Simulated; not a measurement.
# BN: one atom moved over a plane, part 2 of 2

The task, for BN: map the energy of atom 1 (B) over a plane.

DFT r2SCAN, scalar-relativistic, plane waves, PAW. Earlier steps stand in the parts before.

### Step 13. p = -0.150, q = 0.300

Input file input.yaml:

```yaml
crystal:
  lattice:
    - [2.5039917043, 0.0, 0.0]
    - [-1.2519958522, 2.1685204268, 0.0]
    - [0.0, 0.0, 6.6612]
  atoms:
    - { symbol: B, position: [0.3426005688, 0.8050098413, 0.25] }
    - { symbol: B, position: [0.6666666667, 0.3333333333, 0.75] }
    - { symbol: "N", position: [0.3333333333, 0.6666666667, 0.75] }
    - { symbol: "N", position: [0.6666666667, 0.3333333333, 0.25] }
basis:
  ecutwfc: 500
kpoints:
  mp_grid: { grid: [12, 12, 4] }
hamiltonian:
  xc: r2scan
scf:
  occupations: { method: gaussian, width: 0.05 }
output:
  forces: true
  stress: true
  eigenvalues: true
```

Run with:

```
$ dft run input.yaml --threads 1 --pin off --max-ram 2560MiB --backend cpu --events-out ev --progress --plain --runs-dir out
```

Standard output (excerpt; [...] marks lines left out):

```text
[...]
SCF converged after 7 iterations
Free energy (F): -1085.605554 eV
[...]
E sigma→0 (E₀):  -1085.605554 eV
Fermi energy:    7.388955 eV
[...]
--- Forces (eV/Å), atoms counted from 1 ---
  atom   1  B     -0.41639130   -19.58682959     0.00000000
  atom   2  B      0.00036404     0.00189760     0.00000000
  atom   3  N     -0.00685350    -0.00633753     0.00000000
  atom   4  N      0.42285973    19.59125231     0.00000000
[...]
--- Stress (GPa, compression-positive) ---
        2.200071       7.651739       0.000000
        7.651804      67.213216       0.000000
        0.000000       0.000000       0.709304
  P = ⅓ Tr σ = 23.3742 GPa (233.742 kbar)
--- Band table (eV; the first three rows and the last of 222) ---
  k-point 0: bands = ["-14.4190", "-14.1283", "-2.0840", "-0.3388", "0.0076", "2.9978", "2.9979", "6.1266", "9.9800", "13.6727", "15.4032", "16.7624"]
[...]
```

Run time: 41 s. Hardware: 1 thread of Intel Xeon at 2.50GHz (Skylake/Cascade Lake), shared host; peak memory 0.52 GiB.

### Step 14. At p = 0.000, q = -0.150

input.yaml: that of step 13 with these lines changed.

```diff
@@ -6,3 +6,3 @@
   atoms:
-    - { symbol: B, position: [0.3426005688, 0.8050098413, 0.25] }
+    - { symbol: B, position: [0.2987475397, 0.5974950794, 0.25] }
     - { symbol: B, position: [0.6666666667, 0.3333333333, 0.75] }
```

Run with:

```
$ dft run input.yaml --threads 1 --pin off --max-ram 2560MiB --backend cpu --events-out ev --progress --plain --runs-dir out
```

Standard output (excerpt; [...] marks lines left out):

```text
[...]
SCF converged after 7 iterations
Free energy (F): -1087.849158 eV
[...]
E sigma→0 (E₀):  -1087.849158 eV
Fermi energy:    6.960700 eV
[...]
--- Forces (eV/Å), atoms counted from 1 ---
  atom   1  B     -0.00000000     4.80684743     0.00000000
  atom   2  B     -0.00000000     0.00018901     0.00000000
  atom   3  N      0.00000000    -0.00410829     0.00000000
  atom   4  N      0.00000000    -4.80297700     0.00000000
[...]
--- Stress (GPa, compression-positive) ---
       10.833951       0.000000       0.000000
        0.000000      -2.667656       0.000000
        0.000000       0.000000       0.815237
  P = ⅓ Tr σ = 2.9938 GPa (29.938 kbar)
--- Band table (eV; the first three rows and the last of 129) ---
  k-point 0: bands = ["-14.3575", "-14.0746", "-1.9533", "0.1850", "1.2981", "3.0961", "3.0963", "4.9091", "10.0355", "14.6546", "15.4717", "16.8618"]
[...]
```

Run time: 31 s. Hardware: 1 thread of Intel Xeon at 2.50GHz (Skylake/Cascade Lake), shared host; peak memory 0.46 GiB.

### Step 15. Point p = 0.000, q = 0.150

input.yaml: that of step 14 with these lines changed.

```diff
@@ -6,3 +6,3 @@
   atoms:
-    - { symbol: B, position: [0.2987475397, 0.5974950794, 0.25] }
+    - { symbol: B, position: [0.367919127, 0.735838254, 0.25] }
     - { symbol: B, position: [0.6666666667, 0.3333333333, 0.75] }
```

Run with:

```
$ dft run input.yaml --threads 1 --pin off --max-ram 2560MiB --backend cpu --events-out ev --progress --plain --runs-dir out
```

Standard output (excerpt; [...] marks lines left out):

```text
[...]
SCF converged after 7 iterations
Free energy (F): -1087.696910 eV
[...]
E sigma→0 (E₀):  -1087.696910 eV
Fermi energy:    6.804879 eV
[...]
--- Forces (eV/Å), atoms counted from 1 ---
  atom   1  B      0.00000000    -7.94591740     0.00000000
  atom   2  B     -0.00000000     0.00039311     0.00000000
  atom   3  N      0.00000000    -0.00096851     0.00000000
  atom   4  N     -0.00000000     7.94655122     0.00000000
[...]
--- Stress (GPa, compression-positive) ---
       -4.755739      -0.000000       0.000000
       -0.000000      17.346569       0.000000
        0.000000       0.000000       0.801487
  P = ⅓ Tr σ = 4.4641 GPa (44.641 kbar)
--- Band table (eV; the first three rows and the last of 129) ---
  k-point 0: bands = ["-14.3655", "-14.0833", "-1.9620", "0.1725", "1.4182", "3.0862", "3.0865", "4.8153", "10.0425", "14.7527", "15.4641", "16.8501"]
[...]
```

It took 31 s on 1 thread of Intel Xeon at 2.50GHz (Skylake/Cascade Lake), shared host; peak memory 0.47 GiB.

### Step 16. Point p = -0.150, q = -0.150

input.yaml: that of step 15 with these lines changed.

```diff
@@ -6,3 +6,3 @@
   atoms:
-    - { symbol: B, position: [0.367919127, 0.735838254, 0.25] }
+    - { symbol: B, position: [0.2388431879, 0.5974950794, 0.25] }
     - { symbol: B, position: [0.6666666667, 0.3333333333, 0.75] }
```

Run with:

```
$ dft run input.yaml --threads 1 --pin off --max-ram 2560MiB --backend cpu --events-out ev --progress --plain --runs-dir out
```

Standard output (excerpt; [...] marks lines left out):

```text
Warning: RAYON_NUM_THREADS=1 ignored (pool sized by the plan → 1); use --threads N
[...]
[... 4 set-up lines as earlier in the session ...]
[...]
Crystal: 4 atoms, lattice volume = 36.170 Å³
Basis set: ecut = 500 eV, 907 PW (Γ), exchange–correlation on 80×80×200 points (64 copies of the dense FFT grid, shifted against one another)
Bands: 12, of which v1, the nominal top of the filled ones, is band 8 counted from 1 (7 counted from 0)
[... 2 set-up lines as earlier in the session ...]
k-points: 222 of 576 (time reversal used)
[...]
SCF iter   1: F=—  HF=-1087.010647 eV  |F-HF|=—  |Δ(HF+E_count)|=         —  Δρ=9.54e-3  dr2=2.46e-2  dr2_τ=7.61e-1  ethr=1.77e-3  ⟨swp⟩=6.6  Hψ=17147  notcnv=0
[...]
SCF iter   7: F=-1087.130961 eV  HF=-1087.130961 eV  |F-HF|=6.92e-9  |Δ(HF+E_count)|=   6.71e-8  Δρ=6.98e-6  dr2=8.85e-9  dr2_τ=4.64e-10  ethr=6.25e-10  ⟨swp⟩=6.0  Hψ=13076  notcnv=0
[...]
SCF converged after 7 iterations
Free energy (F): -1087.130961 eV
[...]
E sigma→0 (E₀):  -1087.130961 eV
Fermi energy:    7.038251 eV
[...]
--- Forces (eV/Å), atoms counted from 1 ---
  atom   1  B      9.84647456     6.57086683     0.00000000
  atom   2  B     -0.00077894    -0.00029541     0.00000000
  atom   3  N      0.00370881    -0.00080266     0.00000000
  atom   4  N     -9.84945910    -6.56980446     0.00000000
[...]
--- Stress (GPa, compression-positive) ---
       24.846440      14.251151       0.000000
       14.251127       3.308357       0.000000
        0.000000       0.000000       0.768952
  P = ⅓ Tr σ = 9.6412 GPa (96.412 kbar)
--- Band table (eV; the first three rows and the last of 222) ---
  k-point 0: bands = ["-14.3841", "-14.1026", "-1.9966", "0.1250", "0.7893", "3.0608", "3.0609", "5.4077", "10.0295", "14.1017", "15.4498", "16.8246"]
[...]
```

Run time: 47 s. Hardware: 1 thread of Intel Xeon at 2.50GHz (Skylake/Cascade Lake), shared host; peak memory 0.52 GiB.

### Step 17. Point p = -0.150, q = 0.150

input.yaml: that of step 16 with these lines changed.

```diff
@@ -6,3 +6,3 @@
   atoms:
-    - { symbol: B, position: [0.2388431879, 0.5974950794, 0.25] }
+    - { symbol: B, position: [0.3080147752, 0.735838254, 0.25] }
     - { symbol: B, position: [0.6666666667, 0.3333333333, 0.75] }
```

Run with:

```
$ dft run input.yaml --threads 1 --pin off --max-ram 2560MiB --backend cpu --events-out ev --progress --plain --runs-dir out
```

Standard output (excerpt; [...] marks lines left out):

```text
Warning: RAYON_NUM_THREADS=1 ignored (pool sized by the plan → 1); use --threads N
[...]
[... 4 set-up lines as earlier in the session ...]
[...]
Crystal: 4 atoms, lattice volume = 36.170 Å³
Basis set: ecut = 500 eV, 907 PW (Γ), exchange–correlation on 80×80×200 points (64 copies of the dense FFT grid, shifted against one another)
Bands: 12, of which v1, the nominal top of the filled ones, is band 8 counted from 1 (7 counted from 0)
[... 2 set-up lines as earlier in the session ...]
k-points: 222 of 576 (time reversal used)
[...]
SCF iter   1: F=—  HF=-1087.326592 eV  |F-HF|=—  |Δ(HF+E_count)|=         —  Δρ=9.34e-3  dr2=2.38e-2  dr2_τ=7.28e-1  ethr=1.77e-3  ⟨swp⟩=6.5  Hψ=17007  notcnv=0
[...]
SCF iter   7: F=-1087.449715 eV  HF=-1087.449715 eV  |F-HF|=6.36e-9  |Δ(HF+E_count)|=   6.75e-8  Δρ=7.62e-6  dr2=1.18e-8  dr2_τ=4.61e-10  ethr=6.25e-10  ⟨swp⟩=3.1  Hψ=11476  notcnv=0
[...]
SCF converged after 7 iterations
Free energy (F): -1087.449715 eV
[...]
E sigma→0 (E₀):  -1087.449715 eV
Fermi energy:    7.151521 eV
[...]
--- Forces (eV/Å), atoms counted from 1 ---
  atom   1  B      3.27947870    -6.37907412     0.00000000
  atom   2  B      0.00031756     0.00013062     0.00000000
  atom   3  N     -0.00572110     0.00100044     0.00000000
  atom   4  N     -3.27409647     6.37797410     0.00000000
[...]
--- Stress (GPa, compression-positive) ---
        0.401653       5.787404       0.000000
        5.787464      18.795824       0.000000
        0.000000       0.000000       0.790007
  P = ⅓ Tr σ = 6.6625 GPa (66.625 kbar)
--- Band table (eV; the first three rows and the last of 222) ---
  k-point 0: bands = ["-14.3695", "-14.0871", "-1.9791", "0.1498", "0.6151", "3.0798", "3.0799", "5.5334", "10.0158", "14.0664", "15.4660", "16.8461"]
[...]
```

It took 49 s on 1 thread of Intel Xeon at 2.50GHz (Skylake/Cascade Lake), shared host; peak memory 0.53 GiB.

### Step 18. Results of the scan

Energy above the undisturbed cell in eV/cell; points alike by symmetry are filled in, and a dash was not computed:

```csv
p \ q,-0.300,-0.150,0.000,0.150,0.300
-0.300,5.843,3.521,1.945,1.526,2.587
-0.150,2.278,1.115,0.472,0.796,2.640
0.000,1.284,0.397,0.000,0.549,2.676
0.150,2.278,1.115,0.472,0.796,2.640
0.300,5.843,3.521,1.945,1.526,2.587
```

Pressure in GPa:

```csv
p \ q,-0.300,-0.150,0.000,0.150,0.300
-0.300,49.4,30.6,17.2,13.5,23.6
-0.150,20.3,9.6,3.7,6.7,23.4
0.000,11.2,3.0,-0.6,4.5,23.4
0.150,20.3,9.6,3.7,6.7,23.4
0.300,49.4,30.6,17.2,13.5,23.6
```

Gap on the mesh in eV:

```csv
p \ q,-0.300,-0.150,0.000,0.150,0.300
-0.300,3.35,2.88,2.54,2.25,2.14
-0.150,2.38,3.26,3.98,3.23,2.52
0.000,2.50,4.10,4.84,3.98,2.83
0.150,2.38,3.26,3.98,3.23,2.52
0.300,3.35,2.88,2.54,2.25,2.14
```

### Step 19. Results

This closing draws on all 2 parts.

| quantity | value |
| --- | --- |
| highest point | 5.843 eV/cell at (p, q) = (-0.300, -0.300) |
| lowest point away from the origin | 0.397 eV/cell at (0.000, -0.150) |

The undisturbed cell is the lowest computed point. Read as harmonic, the points at ±0.150 Å give force constants of 41.99 eV/Å² along p and 42.03 eV/Å² along q, so the site is nearly isotropic in this plane. The gap on the mesh runs from 2.14 to 4.84 eV over the map. Where forces pass 15 eV/Å atoms stand far too close, the PAW spheres overlap strongly and those numbers are rough.
